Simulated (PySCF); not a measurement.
# A base run of RuF3 and its variants

Aim: run a base script for RuF3, then edit it and compare.

Program: PySCF 2.14.0. Level of theory: each script names its method and basis. These are calculated values, not measurements.

4 further runs of the same task are left out: 1 for a known fault of the program, 3 that didn't finish. Runs told in other sessions of the task aren't counted.

## (1) Where the work starts

RuF3: 4 atoms, charge 0, spin multiplicity 2.

Bond lengths: Ru1–F2 1.885 Å, Ru1–F3 1.885 Å, Ru1–F4 1.885 Å. Angles: F2–Ru1–F3 120.0°, F2–Ru1–F4 120.0°, F3–Ru1–F4 120.0°.

## (2) The base run

input.py

```python
from pyscf import gto, dft

mol = gto.M(
    atom='Ru 0 0 0; F 1.8851 0 0; F -0.9426 1.6325 0; F -0.9426 -1.6325 0',
    basis='crenbl',
    ecp={'Ru': 'crenbl', 'F': 'crenbl'},
    charge=0,
    spin=1,
    symmetry=True,
    verbose=4,
)
mf = dft.UKS(mol, xc='b3pw91')
mf.kernel()
mf.dip_moment()
print('orbital energies (hartree):', [e[max(0, n-3):n+3].round(4) for e, n in zip(mf.mo_energy, mol.nelec)])
```

Started as:

```
$ OMP_NUM_THREADS=1 python input.py
```

Its log is not repeated here.

Base result: E(SCF) = -167.188822 Eh, 12 cycles, ⟨S²⟩ = 0.753, μ = 0.00 D.

No search for the lowest state was made; open d or f shells can end in a higher solution.

## (3) Cartesian functions on

Edit 1 changes Cartesian functions: off → on.

Edit input.py of step 2 so:

```diff
@@ -9,2 +9,3 @@
     symmetry=True,
+    cart=True,
     verbose=4,
```

Started as:

```
$ OMP_NUM_THREADS=1 python input.py
```

Log, shortened:

```text
[lines on the frontier levels of each cycle are left out]
PySCF version 2.14.0

[INPUT] verbose = 4
[INPUT] num. atoms = 4
[INPUT] num. electrons = 37
[INPUT] charge = 0
[INPUT] spin (= nelec alpha-beta = 2S) = 1
[INPUT] symmetry True subgroup None
[INPUT] Mole.unit = angstrom
[INPUT] Cartesian GTO integrals (6d 10f)
[INPUT] Symbol           X                Y                Z      unit          X                Y                Z       unit  Magmom
[INPUT]  1 Ru     0.000000000000   0.000000000000   0.000000000000 AA    0.000000000000   0.000000000000   0.000000000000 Bohr   0.0
[INPUT]  2 F      1.885100000000   0.000000000000   0.000000000000 AA    3.562322717418   0.000000000000   0.000000000000 Bohr   0.0
[INPUT]  3 F     -0.942600000000   1.632500000000   0.000000000000 AA   -1.781255845015   3.084977898352   0.000000000000 Bohr   0.0
[INPUT]  4 F     -0.942600000000  -1.632500000000   0.000000000000 AA   -1.781255845015  -3.084977898352   0.000000000000 Bohr   0.0

nuclear repulsion = 118.145529312079
point group symmetry = C2v
symmetry origin: [-2.39542748e-05 -6.25477760e-18  0.00000000e+00]
symmetry axis x: [0. 0. 1.]
symmetry axis y: [0. 1. 0.]
symmetry axis z: [1. 0. 0.]
num. orbitals of irrep A1 = 42
num. orbitals of irrep A2 = 8
num. orbitals of irrep B1 = 17
num. orbitals of irrep B2 = 25
number of shells = 38
number of NR pGTOs = 92
number of NR cGTOs = 92
basis = crenbl
ecp = {'Ru': 'crenbl', 'F': 'crenbl'}

******** <class 'pyscf.dft.uks_symm.SymAdaptedUKS'> ********
method = SymAdaptedUKS
initial guess = minao
damping factor = 0
level_shift factor = 0
DIIS = <class 'pyscf.scf.diis.CDIIS'>
diis_start_cycle = 1
diis_space = 8
diis_damp = 0
SCF conv_tol = 1e-09
SCF conv_tol_grad = None
SCF max_cycles = 50
direct_scf = True
direct_scf_tol = 1e-13
number electrons alpha = 19  beta = 18
XC library pyscf.dft.libxc version 7.0.0
    S. Lehtola, C. Steigemann, M. J.T. Oliveira, and M. A.L. Marques.,  SoftwareX 7, 1–5 (2018)
XC functionals = b3pw91
    A. D. Becke.,  J. Chem. Phys. 98, 5648 (1993)
radial grids:
    Treutler-Ahlrichs [JCP 102, 346 (1995); DOI:10.1063/1.469408] (M4) radial grids

becke partition: Becke, JCP 88, 2547 (1988); DOI:10.1063/1.454033
pruning grids: <function nwchem_prune>
grids dens level: 3
symmetrized grids: True
atomic radii adjust function: <function treutler_atomic_radii_adjust>
small_rho_cutoff = 0
Freeze 0 electrons in irreps []
    37 free electrons in irreps A1 A2 B1 B2
Set gradient conv threshold to 3.16228e-05
tot grids = 64960
init E= -125.081182624856
irrep 0: 1 small eigenvectors of overlap matrix removed

cycle= 1 E= -166.810400589972  delta_E= -41.7  |g|=    1  |ddm|= 2.14e+03

cycle= 2 E= -162.3125899753  delta_E=  4.5  |g|= 3.55  |ddm|=  2.8
cycle= 3 E= -167.148651339682  delta_E= -4.84  |g|= 0.38  |ddm|= 2.34
cycle= 4 E= -167.163690790958  delta_E= -0.015  |g|= 0.289  |ddm|= 0.309
cycle= 5 E= -167.185876566852  delta_E= -0.0222  |g|= 0.144  |ddm|= 0.166
cycle= 6 E= -167.193211842464  delta_E= -0.00734  |g|= 0.0274  |ddm|= 0.0698
cycle= 7 E= -167.193500221815  delta_E= -0.000288  |g|= 0.00164  |ddm|= 0.0149
cycle= 8 E= -167.193502219037  delta_E= -2e-06  |g|= 0.000485  |ddm|= 0.00192
cycle= 9 E= -167.193502737979  delta_E= -5.19e-07  |g|= 0.000268  |ddm|= 0.00142
cycle= 10 E= -167.193502785782  delta_E= -4.78e-08  |g|= 3.68e-05  |ddm|= 0.000309
cycle= 11 E= -167.19350278694  delta_E= -1.16e-09  |g|= 1.05e-05  |ddm|= 5.77e-05
cycle= 12 E= -167.193502787127  delta_E= -1.86e-10  |g|= 4.61e-06  |ddm|= 2.4e-05
Extra cycle  E= -167.193502787137  delta_E= -1.05e-11  |g|= 1.02e-05  |ddm|= 1.12e-05
converged SCF energy = -167.193502787137  <S^2> = 0.75292087  2S+1 = 2.0029187
Dipole moment(X, Y, Z, Debye):  0.00002, -0.00000, -0.00000
orbital energies (hartree): [array([-0.3292, -0.3102, -0.3102, -0.194 , -0.194 , -0.0369]), array([-0.4364, -0.2981, -0.2981, -0.1799, -0.1799, -0.171 ])]
```

Run time: 17 s. Hardware: 1 thread of Arm Neoverse N1, shared host.

This run: E(SCF) = -167.193503 Eh (-0.1274 eV from the base), 12 cycles, ⟨S²⟩ = 0.753, μ = 0.00 D.

## (4) Electric field 0.005 a.u.

Edit 2 changes electric field: none → 0.005 a.u.; point-group symmetry: on → off.

Edit input.py of step 2 so:

```diff
@@ -8,3 +8,2 @@
     spin=1,
-    symmetry=True,
     verbose=4,
@@ -12,2 +11,7 @@
 mf = dft.UKS(mol, xc='b3pw91')
+field = 0.005  # electric field along z, atomic units
+h = mf.get_hcore() + field*mol.intor('int1e_r')[2]
+mf.get_hcore = lambda *args: h
+e_nuc = mol.energy_nuc() - field*mol.atom_charges() @ mol.atom_coords()[:, 2]
+mf.energy_nuc = lambda *args: e_nuc
 mf.kernel()
```

Started as:

```
$ OMP_NUM_THREADS=1 python input.py
```

Log:

```text
PySCF version 2.14.0

[INPUT] verbose = 4
[INPUT] num. atoms = 4
[INPUT] num. electrons = 37
[INPUT] charge = 0
[INPUT] spin (= nelec alpha-beta = 2S) = 1
[INPUT] symmetry False subgroup None
[INPUT] Mole.unit = angstrom
[INPUT] Symbol           X                Y                Z      unit          X                Y                Z       unit  Magmom
[INPUT]  1 Ru     0.000000000000   0.000000000000   0.000000000000 AA    0.000000000000   0.000000000000   0.000000000000 Bohr   0.0
[INPUT]  2 F      1.885100000000   0.000000000000   0.000000000000 AA    3.562322717418   0.000000000000   0.000000000000 Bohr   0.0
[INPUT]  3 F     -0.942600000000   1.632500000000   0.000000000000 AA   -1.781255845015   3.084977898352   0.000000000000 Bohr   0.0
[INPUT]  4 F     -0.942600000000  -1.632500000000   0.000000000000 AA   -1.781255845015  -3.084977898352   0.000000000000 Bohr   0.0

nuclear repulsion = 118.145529312079
number of shells = 38
number of NR pGTOs = 88
number of NR cGTOs = 88
basis = crenbl
ecp = {'Ru': 'crenbl', 'F': 'crenbl'}

******** <class 'pyscf.dft.uks.UKS'> ********
method = UKS
initial guess = minao
damping factor = 0
level_shift factor = 0
DIIS = <class 'pyscf.scf.diis.CDIIS'>
diis_start_cycle = 1
diis_space = 8
diis_damp = 0
SCF conv_tol = 1e-09
SCF conv_tol_grad = None
SCF max_cycles = 50
direct_scf = True
direct_scf_tol = 1e-13
number electrons alpha = 19  beta = 18
XC library pyscf.dft.libxc version 7.0.0
    S. Lehtola, C. Steigemann, M. J.T. Oliveira, and M. A.L. Marques.,  SoftwareX 7, 1–5 (2018)
XC functionals = b3pw91
    A. D. Becke.,  J. Chem. Phys. 98, 5648 (1993)
radial grids:
    Treutler-Ahlrichs [JCP 102, 346 (1995); DOI:10.1063/1.469408] (M4) radial grids

becke partition: Becke, JCP 88, 2547 (1988); DOI:10.1063/1.454033
pruning grids: <function nwchem_prune>
grids dens level: 3
symmetrized grids: False
atomic radii adjust function: <function treutler_atomic_radii_adjust>
small_rho_cutoff = 0
Set gradient conv threshold to 3.16228e-05
tot grids = 64960
init E= -127.313631669985
[... the frontier-level lines of each cycle are left out ...]

cycle= 1 E= -166.821614901789  delta_E= -39.5  |g|= 0.981  |ddm|= 3.54

cycle= 2 E= -162.615732206265  delta_E= 4.21  |g|= 3.45  |ddm|= 2.25
cycle= 3 E= -167.140608123822  delta_E= -4.52  |g|= 0.393  |ddm|= 1.87
cycle= 4 E= -167.161987855906  delta_E= -0.0214  |g|= 0.276  |ddm|= 0.331
cycle= 5 E= -167.181322547495  delta_E= -0.0193  |g|= 0.145  |ddm|= 0.165
cycle= 6 E= -167.188767668677  delta_E= -0.00745  |g|= 0.0278  |ddm|= 0.072
cycle= 7 E= -167.189065688097  delta_E= -0.000298  |g|= 0.0015  |ddm|= 0.0135
cycle= 8 E= -167.189067634274  delta_E= -1.95e-06  |g|= 0.000484  |ddm|= 0.00165
cycle= 9 E= -167.189068256563  delta_E= -6.22e-07  |g|= 0.000231  |ddm|= 0.00145
cycle= 10 E= -167.189068383739  delta_E= -1.27e-07  |g|= 9.42e-05  |ddm|= 0.000601
cycle= 11 E= -167.189068458813  delta_E= -7.51e-08  |g|= 8.62e-05  |ddm|= 0.000402
cycle= 12 E= -167.189068281572  delta_E= 1.77e-07  |g|= 7.79e-05  |ddm|= 0.00102
cycle= 13 E= -167.189067985826  delta_E= 2.96e-07  |g|= 2.78e-05  |ddm|= 0.00317
cycle= 14 E= -167.189067972868  delta_E= 1.3e-08  |g|= 1.25e-05  |ddm|= 0.000783
cycle= 15 E= -167.189067973005  delta_E= -1.36e-10  |g|= 1.11e-05  |ddm|= 5.79e-05
Extra cycle  E= -167.189067973093  delta_E= -8.81e-11  |g|= 2.48e-05  |ddm|= 3.41e-05
converged SCF energy = -167.189067973093  <S^2> = 0.75295522  2S+1 = 2.002953
Dipole moment(X, Y, Z, Debye):  0.00006,  0.00013,  0.24968
orbital energies (hartree): [array([-0.3303, -0.3114, -0.3114, -0.1953, -0.1953, -0.0409]), array([-0.4372, -0.2993, -0.2993, -0.1812, -0.1812, -0.1723])]
```

It took 19 s on 1 thread of Arm Neoverse N1, shared host.

Outcome: E(SCF) = -167.189068 Eh (-0.0067 eV from the base), 15 cycles, ⟨S²⟩ = 0.753, μ = 0.25 D.

## (5) All runs together

| run | E(SCF) (hartree) | from base (eV) | cycles | gap, α spin (eV) | SCF dipole (D) |
| --- | --- | --- | --- | --- | --- |
| base | -167.188822 | 0 | 12 | 3.16 | 0.00 |
| Cartesian functions on | -167.193503 | -0.1274 | 12 | 3.16 | 0.00 |
| electric field 0.005 a.u. | -167.189068 | -0.0067 | 15 | 3.16 | 0.25 |

Distance from each run's final energy (log10 hartree) by cycle:

| run | cycle 1 | cycle 2 | cycle 3 | cycle 5 | cycle 8 | cycle 12 |
| --- | --- | --- | --- | --- | --- | --- |
| base | -0.4 | 0.7 | -1.3 | -2.1 | -6.2 | < -11 |
| Cartesian functions on | -0.4 | 0.7 | -1.3 | -2.1 | -6.2 | -11.0 |
| electric field 0.005 a.u. | -0.4 | 0.7 | -1.3 | -2.1 | -6.5 | -6.5 |

**Reading.** Of the runs whose energies can be compared, “Cartesian functions on” moves the SCF energy most (-0.127 eV).
